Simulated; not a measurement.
# Al2BO: a trial structure relaxed, part 3 of 3

Where does this trial cell of Al2BO go when cell and atoms are let free?

DFT PBE, scalar-relativistic, plane waves, PAW. Earlier steps stand in the parts before.

## (4) Final relaxation

The end of the coarse run is made exact in the group found at a tolerance of 0.06 Å and reduced to its primitive cell.

File input.yaml:

```yaml
crystal:
  lattice:
    - [1.5038339575, 0.8682389402, 5.2412023405]
    - [-1.5038339575, 0.8682389402, 5.2412023405]
    - [0.0, -1.7364778803, 5.2412023405]
  atoms:
    - { symbol: Al, position: [0.7541640683, 0.7541640683, 0.7541640683] }
    - { symbol: Al, position: [0.2458359317, 0.2458359317, 0.2458359317] }
    - { symbol: B, position: [0.5, 0.5, 0.5] }
    - { symbol: O, position: [0.0, 0.0, 0.0] }
basis:
  ecutwfc: 420
kpoints:
  mp_grid: { grid: [18, 18, 18] }
hamiltonian:
  xc: pbe
scf:
  occupations: { method: gaussian, width: 0.1 }
output:
  forces: true
  stress: true
  eigenvalues: true
  write_density: true
  write_potential: true
  elf: true
  volumetric_format: npy
relax:
  adjacent_minimum: "off"
  f_tol: 0.01
  max_steps: 80
  cell: { stress_tol: 0.05 }
```

Started as:

```sh
$ dft run input.yaml --threads 1 --pin off --max-ram 2048MiB --backend cpu --events-out ev --progress --plain --runs-dir out
```

Output:

```text
Warning: RAYON_NUM_THREADS=1 ignored (pool sized by the plan → 1); use --threads N
basis.fft_grid_basis auto: the FFT boxes are laid along the combinations [[1, -1, 0], [0, 1, 0], [0, -1, 1]] of the cell's own vectors, 3.008, 5.521 and 3.008 Å long. The dense box has 24×40×24 points. Along the cell's own vectors, as sized, it would have 40×40×40, 2.78 times as many. Of the 12 symmetry operations that the crystal satisfies within crystal.symmetry.tolerance (time reversal apart; of a slab, those that keep its plane) the dense box along the cell's own vectors carries 12, and the one as laid loses 8 of those. basis.fft_grid_basis: typed keeps the cell's own vectors: state it where this run's energies or levels are differenced outside the engine with another run's, or held beside a run that keeps those vectors. Those combinations have planes normal to reciprocal vector 3, as the cell's own vectors have. Each planar average written beside output.write_density, output.write_potential has a row for each plane of the box: 24. The volumetric files lie along those combinations, not along the cell's own vectors: a cube or XSF file states them, and fields.json those of NumPy files.
Engine: dft, x86_64-unknown-linux-gnu
Pseudopotentials: kind: paw
Pseudopotential: Al, paw, valence charge 3, recommended cutoff 420 eV (normal), Al.paw
Pseudopotential: B, paw, valence charge 3, recommended cutoff 420 eV (normal), B.paw
Pseudopotential: O, paw, valence charge 6, recommended cutoff 420 eV (normal), O.paw
Functional definition: PBE
  parameter kappa = 0.804
  parameter beta = 0.06672455060314922
  exchange = pbe_x(kappa = kappa, mu = beta*pi^2/3)
  correlation = pbe_c(beta = beta)
Crystal: 4 atoms, lattice volume = 41.060 Å³
Basis set: ecut = 420 eV, 791 PW (Γ), FFT grids on a1−a2, a2, −a2+a3, exchange–correlation on 48×80×48 points (8 copies of the dense FFT grid, shifted against one another)
Bands: 12, of which v1, the nominal top of the filled ones, is band 8 counted from 1 (7 counted from 0)
Symmetry: 12 space group operations
Space group: R-3m (ITA 166), of the structure as read, at distance tolerance 3.4e-5 Å
k-points: 580 of 5832
Non-local potential: Al, projectors of the file, l = 0: 2, l = 1: 2, l = 2: 1
Non-local potential: B, projectors of the file, l = 0: 2, l = 1: 2, l = 2: 1
Non-local potential: O, projectors of the file, l = 0: 2, l = 1: 2, l = 2: 1
PAW form: soft (Blöchl's): semilocal exchange-correlation on the pseudo side does not see the compensation charge
PAW one-centre angular grid: Al, 110 points (default); XC on 64 Gauss nodes
PAW one-centre angular grid: B, 110 points (default); XC on 64 Gauss nodes
PAW one-centre angular grid: O, 110 points (default); XC on 64 Gauss nodes
Initial density: superposition of atomic densities (neutral atoms: chi_scale 0, normalization atom), corrected by the library's trained network
Initial wavefunctions: pseudopotential atomic-orbital guess
Functional: x = pbe(κ = 0.804, μ = 0.2195149727645171), c = pbe(β = 0.06672455060314922)
SCF iter   1: F=—  HF=-1798.783182 eV  |F-HF|=—  |Δ(HF+E_count)|=         —  Δρ=5.07e-3  dr2=1.75e-2  ethr=1.77e-3  ⟨swp⟩=5.4  Hψ=44807  notcnv=0
preconditioner: auto → none  [metal: Δε(μ)=0.006 eV  Ē_g=12.173 eV  σ=0.100 eV  W_gap=0.03  n_scr=2 (ndim 8)  ℏωp=22.4 eV  f_vac=0.000  D(μ)=0.63/eV (n_scr^D=2)  sad-step TF]
SCF iter   2: F=—  HF=-1798.781902 eV  |F-HF|=—  |Δ(HF+E_count)|=   1.28e-3  Δρ=3.43e-3  dr2=1.03e-2  ethr=1.17e-4  ⟨swp⟩=1.0  Hψ=11600  notcnv=0
SCF iter   3: F=—  HF=-1798.779412 eV  |F-HF|=—  |Δ(HF+E_count)|=   2.49e-3  Δρ=8.77e-4  dr2=4.07e-4  ethr=6.89e-5  ⟨swp⟩=2.2  Hψ=8215  notcnv=0  defer=4
SCF iter   4: F=—  HF=-1798.779316 eV  |F-HF|=—  |Δ(HF+E_count)|=   9.64e-5  Δρ=2.25e-4  dr2=1.15e-5  ethr=2.72e-6  ⟨swp⟩=2.6  Hψ=11115  notcnv=0  defer=4
SCF iter   5: F=—  HF=-1798.779316 eV  |F-HF|=—  |Δ(HF+E_count)|=   4.43e-7  Δρ=2.17e-5  dr2=1.38e-7  ethr=7.66e-8  ⟨swp⟩=2.5  Hψ=11049  notcnv=0  defer=3
SCF iter   6: F=-1798.779316 eV  HF=-1798.779316 eV  |F-HF|=3.89e-10  |Δ(HF+E_count)|=   1.45e-8  Δρ=3.54e-6  dr2=2.58e-9  ethr=6.67e-10  ⟨swp⟩=9.3  Hψ=47399  notcnv=0
SCF 1 converged in 6 iterations: F = -1798.779316 eV  dr2 = 2.58e-9
relax step   1: F+E_penalty+E_count = -1798.77931648 eV  Δ(F+E_penalty+E_count) = +0.000e0 eV  max|allowed force component| = 6.207e-2 eV/Å  Δτ_max = 0.0000 Å  P = -0.080 GPa  Ω = 41.060 Å³  (6 SCF iters, dr2 threshold 1.00e-7 eV, accepted)
Crystal: 4 atoms, lattice volume = 41.073 Å³
Basis set: ecut = 420 eV, 803 PW (Γ), FFT grids on a1−a2, a2, −a2+a3, exchange–correlation on 48×80×48 points (8 copies of the dense FFT grid, shifted against one another)
Initial density: handed on by an earlier stage of this run
Initial wavefunctions: those handed on with the density
iter 1 solved again at ethr=8.17e-7 eV; its pass at ethr=3.10e-3 eV (dr2=1.23e-4 eV) is discarded
SCF iter   1: F=—  HF=-1798.779454 eV  |F-HF|=—  |Δ(HF+E_count)|=         —  Δρ=5.48e-4  dr2=1.28e-4  ethr=8.17e-7  ⟨swp⟩=2.2  Hψ=48558  notcnv=0
preconditioner: auto → none  [metal: Δε(μ)=0.005 eV  Ē_g=12.193 eV  σ=0.100 eV  W_gap=0.03  n_scr=2 (ndim 8)  ℏωp=22.4 eV  f_vac=0.000  D(μ)=0.64/eV (n_scr^D=2)]
SCF iter   2: F=—  HF=-1798.779428 eV  |F-HF|=—  |Δ(HF+E_count)|=   2.58e-5  Δρ=2.11e-4  dr2=9.80e-6  ethr=8.17e-7  ⟨swp⟩=2.1  Hψ=8660  notcnv=0
SCF iter   3: F=—  HF=-1798.779428 eV  |F-HF|=—  |Δ(HF+E_count)|=   4.60e-7  Δρ=5.55e-5  dr2=5.80e-7  ethr=6.53e-8  ⟨swp⟩=2.3  Hψ=10841  notcnv=0
iter 4 did not close the SCF: its close was put off for the readings that it lacked (scf_convergence_deferred on its scf_iter line)
SCF iter   4: F=-1798.779429 eV  HF=-1798.779429 eV  |F-HF|=2.42e-9  |Δ(HF+E_count)|=   2.96e-7  Δρ=9.57e-6  dr2=2.49e-8  ethr=3.87e-9  ⟨swp⟩=2.6  Hψ=11482  notcnv=0
iter 5 did not close the SCF: its close was put off for the readings that it lacked (scf_convergence_deferred on its scf_iter line)
SCF iter   5: F=-1798.779429 eV  HF=-1798.779429 eV  |F-HF|=9.35e-11  |Δ(HF+E_count)|=   4.57e-9  Δρ=1.92e-6  dr2=6.99e-10  ethr=1.66e-10  ⟨swp⟩=2.4  Hψ=10910  notcnv=0
SCF iter   6: F=-1798.779429 eV  HF=-1798.779429 eV  |F-HF|=1.59e-12  |Δ(HF+E_count)|=  2.31e-10  Δρ=1.35e-7  dr2=6.27e-12  ethr=4.66e-12  ⟨swp⟩=4.1  Hψ=31794  notcnv=0
SCF 2 converged in 6 iterations: F = -1798.779429 eV  dr2 = 6.27e-12
relax step   2: F+E_penalty+E_count = -1798.77942861 eV  Δ(F+E_penalty+E_count) = -1.121e-4 eV  max|allowed force component| = 1.418e-2 eV/Å  Δτ_max = 0.0023 Å  P = +0.001 GPa  Ω = 41.073 Å³  energy of the carried Pulay correction = -3.061e-5 eV  (6 SCF iters, dr2 threshold 4.00e-7 eV, accepted)
Crystal: 4 atoms, lattice volume = 41.071 Å³
iter 1 solved again at ethr=1.45e-7 eV; its pass at ethr=3.10e-3 eV (dr2=2.17e-5 eV) is discarded
SCF iter   1: F=—  HF=-1798.779827 eV  |F-HF|=—  |Δ(HF+E_count)|=         —  Δρ=2.63e-4  dr2=2.57e-5  ethr=1.45e-7  ⟨swp⟩=2.2  Hψ=47425  notcnv=0
preconditioner: auto → none  [metal: Δε(μ)=0.001 eV  Ē_g=12.194 eV  σ=0.100 eV  W_gap=0.01  n_scr=2 (ndim 8)  ℏωp=22.4 eV  f_vac=0.000  D(μ)=0.64/eV (n_scr^D=2)]
SCF iter   2: F=—  HF=-1798.779825 eV  |F-HF|=—  |Δ(HF+E_count)|=   2.80e-6  Δρ=1.21e-4  dr2=3.74e-6  ethr=1.45e-7  ⟨swp⟩=2.2  Hψ=9657  notcnv=0
iter 3 did not close the SCF: its close was put off for the readings that it lacked (scf_convergence_deferred on its scf_iter line)
SCF iter   3: F=-1798.779824 eV  HF=-1798.779824 eV  |F-HF|=9.50e-9  |Δ(HF+E_count)|=   9.42e-8  Δρ=1.94e-5  dr2=1.12e-7  ethr=2.49e-8  ⟨swp⟩=2.2  Hψ=11294  notcnv=0
iter 4 did not close the SCF: its close was put off for the readings that it lacked (scf_convergence_deferred on its scf_iter line)
SCF iter   4: F=-1798.779824 eV  HF=-1798.779824 eV  |F-HF|=9.94e-10  |Δ(HF+E_count)|=   2.07e-8  Δρ=4.71e-6  dr2=5.34e-9  ethr=7.43e-10  ⟨swp⟩=2.8  Hψ=11183  notcnv=0
iter 5 did not close the SCF: its close was put off for the readings that it lacked (scf_convergence_deferred on its scf_iter line)
SCF iter   5: F=-1798.779824 eV  HF=-1798.779824 eV  |F-HF|=5.32e-11  |Δ(HF+E_count)|=   2.04e-9  Δρ=9.15e-7  dr2=2.33e-10  ethr=3.56e-11  ⟨swp⟩=2.7  Hψ=11462  notcnv=0
SCF iter   6: F=-1798.779824 eV  HF=-1798.779824 eV  |F-HF|=9.09e-13  |Δ(HF+E_count)|=  3.46e-11  Δρ=9.18e-8  dr2=1.65e-12  ethr=1.55e-12  ⟨swp⟩=3.7  Hψ=30466  notcnv=0
SCF 3 converged in 6 iterations: F = -1798.779824 eV  dr2 = 1.65e-12
relax step   3: F+E_penalty+E_count = -1798.77982448 eV  Δ(F+E_penalty+E_count) = -3.959e-4 eV  max|allowed force component| = 5.381e-3 eV/Å  Δτ_max = 0.0003 Å  P = -0.034 GPa  Ω = 41.071 Å³  energy of the carried Pulay correction = -2.446e-5 eV  (6 SCF iters, dr2 threshold 4.00e-7 eV, accepted)
Initial wavefunctions: pseudopotential atomic-orbital guess (no wavefunctions were taken with the density)
iter 1 solved again at ethr=5.06e-9 eV; its pass at ethr=3.10e-3 eV (dr2=7.59e-7 eV) is discarded
SCF iter   1: F=—  HF=-1798.779848 eV  |F-HF|=—  |Δ(HF+E_count)|=         —  Δρ=1.46e-5  dr2=1.03e-8  ethr=5.06e-9  ⟨swp⟩=3.2  Hψ=65429  notcnv=0
preconditioner: auto → none  [metal: Δε(μ)=0.002 eV  Ē_g=12.193 eV  σ=0.100 eV  W_gap=0.01  n_scr=2 (ndim 8)  ℏωp=22.4 eV  f_vac=0.000  D(μ)=0.64/eV (n_scr^D=2)]
SCF iter   2: F=—  HF=-1798.779850 eV  |F-HF|=—  |Δ(HF+E_count)|=   2.09e-6  Δρ=7.25e-6  dr2=2.37e-9  ethr=6.88e-11  ⟨swp⟩=2.0  Hψ=11043  notcnv=0
SCF iter   3: F=—  HF=-1798.779850 eV  |F-HF|=—  |Δ(HF+E_count)|=   1.25e-8  Δρ=6.34e-7  dr2=9.12e-11  ethr=1.58e-11  ⟨swp⟩=2.0  Hψ=10704  notcnv=0
iter 4 did not close the SCF: its close was put off for the readings that it lacked (scf_convergence_deferred on its scf_iter line)
SCF iter   4: F=-1798.779850 eV  HF=-1798.779850 eV  |F-HF|=6.59e-12  |Δ(HF+E_count)|=  2.64e-11  Δρ=1.89e-7  dr2=4.54e-12  ethr=1.00e-12  ⟨swp⟩=2.5  Hψ=11463  notcnv=0
iter 5 did not close the SCF: its close was put off for the readings that it lacked (scf_convergence_deferred on its scf_iter line)
SCF iter   5: F=-1798.779850 eV  HF=-1798.779850 eV  |F-HF|=0.00e0  |Δ(HF+E_count)|=  7.73e-12  Δρ=4.18e-8  dr2=3.34e-13  ethr=1.00e-12  ⟨swp⟩=1.0  Hψ=6960  notcnv=0
iter 6 did not close the SCF: its close was put off for the readings that it lacked (scf_convergence_deferred on its scf_iter line)
SCF iter   6: F=-1798.779850 eV  HF=-1798.779850 eV  |F-HF|=4.55e-13  |Δ(HF+E_count)|=    0.00e0  Δρ=3.75e-9  dr2=7.03e-15  ethr=1.00e-12  ⟨swp⟩=1.0  Hψ=6960  notcnv=0
iter 7 did not close the SCF: its close was put off for the readings that it lacked (scf_convergence_deferred on its scf_iter line)
SCF iter   7: F=-1798.779850 eV  HF=-1798.779850 eV  |F-HF|=2.27e-13  |Δ(HF+E_count)|=  2.27e-13  Δρ=1.01e-9  dr2=2.03e-16  ethr=1.00e-12  ⟨swp⟩=1.0  Hψ=6960  notcnv=0
SCF iter   8: F=-1798.779850 eV  HF=-1798.779850 eV  |F-HF|=0.00e0  |Δ(HF+E_count)|=  6.82e-13  Δρ=1.60e-10  dr2=1.68e-17  ethr=1.00e-12  ⟨swp⟩=1.9  Hψ=17047  notcnv=0
SCF 4 converged in 8 iterations: F = -1798.779850 eV  dr2 = 1.68e-17
relax step   4: F+E_penalty+E_count = -1798.77984975 eV  Δ(F+E_penalty+E_count) = -2.526e-5 eV  max|allowed force component| = 5.422e-3 eV/Å  Δτ_max = 0.0000 Å  P = -0.032 GPa  Ω = 41.071 Å³  stress off target by 3.63e-2 GPa  SCF on the basis re-selected at this cell (its energy is not comparable with the rows above)  (8 SCF iters)
basis re-selected at this cell: Δ(F+E_penalty+E_count) = -2.526e-5 eV, ΔP = +0.001 GPa vs the last step (what re-selecting the basis moved, of the pressure what is left beyond the Pulay correction that the steps carried, after the strain that the cell walked since its last selection, with what the two solves' SCF thresholds leave and, on support functions, any second-order correction that the steps lacked; it is no measure of the basis error at this ecutwfc). This SCF's stress stands 3.63e-2 GPa from its target on what of the cell is left free (relax.cell.stress_tol is 5.00e-2 GPa) and its largest allowed force component is 5.42e-3 eV/Å (relax.f_tol is 1.00e-2 eV/Å): within both
SCF converged after 8 iterations
Free energy (F): -1798.779850 eV
Harris-Foulkes:  -1798.779850 eV  (|F-HF|=0.00e0)
Internal energy: -1798.776644 eV  (E = F + TS)
E sigma→0 (E₀):  -1798.778247 eV
Entropy (-TS):   -0.003205 eV (-0.801 meV/atom)
Fermi energy:    10.275961 eV
--- Per-component energies (eV) ---
  E_band       = 37.960768
  E_kinetic    = 274.777624
  E_local      = -394.631012  (includes V_loc(G=0)·N_el)
  E_nonlocal   = 79.184649
  E_hartree    = 158.651030
  E_xc         = -187.796185
  E_vxc        = -193.526898  (∫ρ·V_xc dr)
  E_paw        = -1170.866173  (= ΣΔE_a)
  E_vpaw       = -45.148049  (= ΣTr[D̂ρ^β])
  E_aug_tail   = 0.002393  (compensation charges beyond the density's cutoff)
  E_ewald      = -558.098971
  E_smearing   = -0.003205  (= −TS)
  E_closure    = 0.000000  (closes the sum)
  Σ components = -1798.779850   (vs F -1798.779850, Δ=0.00e0)
--- Forces (eV/Å), atoms counted from 1 ---
  atom   1  Al     0.00000000     0.00000000     0.00542157
  atom   2  Al     0.00000000    -0.00000000    -0.00542157
  atom   3  B      0.00000000     0.00000000     0.00000000
  atom   4  O      0.00000000     0.00000000     0.00000000
  max |Σ_I F_I| component: 8.67e-19 eV/Å
--- Stress (GPa, compression-positive) ---
       -0.036290       0.000000       0.000000
        0.000000      -0.036290       0.000000
        0.000000       0.000000      -0.024165
  P = ⅓ Tr σ = -0.0322 GPa (-0.322 kbar)
--- Band table (eV; the first three rows and the last of 580) ---
  k-point 0: bands = ["-10.9470", "-1.4209", "0.7738", "5.4666", "5.4666", "8.0071", "9.6831", "12.7528", "12.7528", "18.3745", "18.3745", "18.5792"]
  k-point 1: bands = ["-10.9223", "-1.3750", "0.8335", "5.2744", "5.4398", "7.9887", "9.8954", "12.4334", "12.6230", "17.8936", "18.5310", "18.6352"]
  k-point 2: bands = ["-10.8502", "-1.2377", "1.0093", "4.7942", "5.3643", "7.9407", "10.4212", "11.6022", "12.2884", "17.0933", "18.5583", "18.8134"]
  k-point 579: bands = ["-10.9227", "-2.2787", "3.9708", "4.0988", "5.4701", "5.4701", "12.1849", "12.6546", "12.6546", "15.1897", "19.2314", "19.2314"]
--- Relaxed structure (3 steps of the walk, 3 accepted, 1 SCFs on fresh bases) ---
  F+E_penalty+E_count = -1798.77984975 eV   max|allowed force component| = 5.422e-3 eV/Å   (the final SCF, on the basis selected at the relaxed cell)
  cell:  # Å, volume = 41.0706 Å³
    - [1.5057835806998805, 0.869364555675022, 5.228963732373697]
    - [-1.5057835806998805, 0.869364555675022, 5.228963732373697]
    - [-5.854820858866485e-34, -1.7387291113001613, 5.228963732381991]
  atoms:
    - { symbol: Al, position: [0.7543310028436379, 0.7543310028436379, 0.7543310028436377] }
    - { symbol: Al, position: [0.24566899715636215, 0.24566899715636215, 0.24566899715636212] }
    - { symbol: B, position: [0.5, 0.5, 0.49999999999999994] }
    - { symbol: O, position: [7.75730048688361e-21, 7.757300486883608e-21, 7.757300487106976e-21] }
```

Run time: 54 s. Hardware: 1 thread of Intel Xeon Platinum 8488C (Sapphire Rapids), shared host; peak memory 0.68 GiB.

Relaxation path:

```csv
step,energy from step 1 (eV/cell),largest force component (eV/Å),pressure (GPa),volume (Å³)
1,0.0000,0.0621,-0.08,41.06
2,-0.0001,0.0142,0.00,41.07
3,-0.0005,0.0054,-0.03,41.07
4,-0.0005,0.0054,-0.03,41.07
```

Step 1 is the start. Step 4 repeats the geometry before it on a plane-wave basis chosen anew for that cell, so its energy need not be comparable with the rows above.

Lengths and angles in the start's conventional setting:

|  | before | after | change |
| --- | --- | --- | --- |
| a (Å) | 3.008 | 3.012 | +0.1 % |
| b (Å) | 3.008 | 3.012 | +0.1 % |
| c (Å) | 15.724 | 15.687 | -0.2 % |
| volume (Å³/atom) | 10.27 | 10.27 | 0.0 % |
| shortest distance (Å) | 2.137 | 2.135 | -0.1 % |
| space group (0.01 Å) | R-3m | R-3m | same |

The run keeps the 12 symmetry operations of the start, so it could not have lowered the symmetry.

The maps below are laid out on this run's own conventional cell (a, b, c = 3.012, 3.012, 15.687 Å).

Density in a lattice plane of the grid's cell (edges 3.01 and 15.69 Å, at 0.000 of the third edge), which holds Al and B and O.

Ten even steps from ' ' (0.06 e/Å³) to '@' (7.64 e/Å³):
```
..          
            
            
            
            
            
            
            
            
            
            
            
            
            
            
            
            
            
..          
@@--      --
```
Columns run along the first of these edges and rows up along the second, over one cell in 6 and 20 even steps from the bottom left corner. Atoms in the plane (fractional): Al at (1.00, 0.75), Al at (1.00, 0.25), B at (0.00, 0.50), O at (0.00, 0.00).

ELF in the same plane.

Ten even steps from '0' (0.02) to '9' (0.83):
```
862126
026962
148984
158885
104340
024542
015851
532323
998489
047474
998489
532323
015851
024542
104340
158885
148984
026962
862126
296069
```
Columns run along the first of these edges and rows up along the second, over one cell in 6 and 20 even steps from the bottom left corner. Atoms in the plane (fractional): Al at (1.00, 0.75), Al at (1.00, 0.25), B at (0.00, 0.50), O at (0.00, 0.00).

Both are smooth fields of the valence electrons: close to the nuclei they are not physical.

Maxima of ELF outside the ion cores: 0.86 on the B–Al line, 1.0 Å from B; 0.86 beside B, off the lines to its neighbours, 1.0 Å from B.

## (5) Variant: lower_state_search standard

File input.yaml:

```yaml
crystal:
  lattice:
    - [1.5057835807, 0.8693645557, 5.2289637324]
    - [-1.5057835807, 0.8693645557, 5.2289637324]
    - [0.0, -1.7387291113, 5.2289637324]
  atoms:
    - { symbol: Al, position: [0.7543310028, 0.7543310028, 0.7543310028] }
    - { symbol: Al, position: [0.2456689972, 0.2456689972, 0.2456689972] }
    - { symbol: B, position: [0.5, 0.5, 0.5] }
    - { symbol: O, position: [0.0, 0.0, 0.0] }
basis:
  ecutwfc: 420
kpoints:
  mp_grid: { grid: [18, 18, 18] }
hamiltonian:
  xc: pbe
scf:
  occupations: { method: gaussian, width: 0.1 }
  lower_state_search: standard
output:
  forces: true
  eigenvalues: true
  stress: true
```

Started as:

```sh
$ dft run input.yaml --threads 1 --pin off --max-ram 2048MiB --backend cpu --events-out ev --progress --plain --runs-dir out
```

Output, cut to the lines that bear on the results:

```text
Warning: RAYON_NUM_THREADS=1 ignored (pool sized by the plan → 1); use --threads N
[...]
Pseudopotentials: kind: paw
Pseudopotential: Al, paw, valence charge 3, recommended cutoff 420 eV (normal), Al.paw
Pseudopotential: B, paw, valence charge 3, recommended cutoff 420 eV (normal), B.paw
Pseudopotential: O, paw, valence charge 6, recommended cutoff 420 eV (normal), O.paw
Functional definition: PBE
[...]
Crystal: 4 atoms, lattice volume = 41.071 Å³
[...]
  atom   3  B     -0.00000000    -0.00000000    -0.00000000
  atom   4  O     -0.00000000     0.00000000     0.00000000
[...]
--- Stress (GPa, compression-positive) ---
       -0.036177      -0.000000       0.000000
       -0.000000      -0.036177       0.000000
        0.000000       0.000000      -0.023917
  P = ⅓ Tr σ = -0.0321 GPa (-0.321 kbar)
--- Band table (eV; the first three rows and the last of 580) ---
  k-point 0: bands = ["-10.9470", "-1.4209", "0.7738", "5.4666", "5.4666", "8.0071", "9.6831", "12.7529", "12.7529", "18.3745", "18.3745", "18.5792"]
[...]
```

It took 10 s on 1 thread of Intel Xeon Platinum 8488C (Sapphire Rapids), shared host; peak memory 0.64 GiB.

| run | ending | energy change | pressure (GPa) | gap (eV) | force (eV/Å) | cycles | time |
| --- | --- | --- | --- | --- | --- | --- | --- |
| step 4 | converged | 0 | 0.0 | 0.00 | 0.01 | - | 54 s |
| variant | converged | 0.0 meV/atom | 0.0 | 0.00 | 0.01 | 6 | 10 s |

The changed input (search for lower states) leaves the energy the same to the digits printed.

## (6) Summary of results

What follows sums up all 3 parts. Changes of volume or cell count from the first structure of part 1.

| quantity | value |
| --- | --- |
| symmetry at the end (tolerance 0.05 Å) | space group R-3m (No. 166) |
| conventional cell | a = 3.012 Å, b = 3.012 Å, c = 15.687 Å, α = 90.00°, β = 90.00°, γ = 120.00° |
| volume | 10.27 Å³/atom |
| energy over the elements (uncorrected; H, N, O, F and Cl as molecules) | -0.72 eV/atom |
| gap on the mesh | none (metal) |

The space group R-3m (No. 166) is kept, and the volume per atom shrinks by 11.1 % from the first guess. A negative formation energy is needed for stability but isn't enough; other structures and compounds were not set against it here. No finished test with a distortion of lower symmetry is shown, so the end may be a saddle point. The final runs have no spin polarisation, so no magnetic state was tried and one may lie lower.
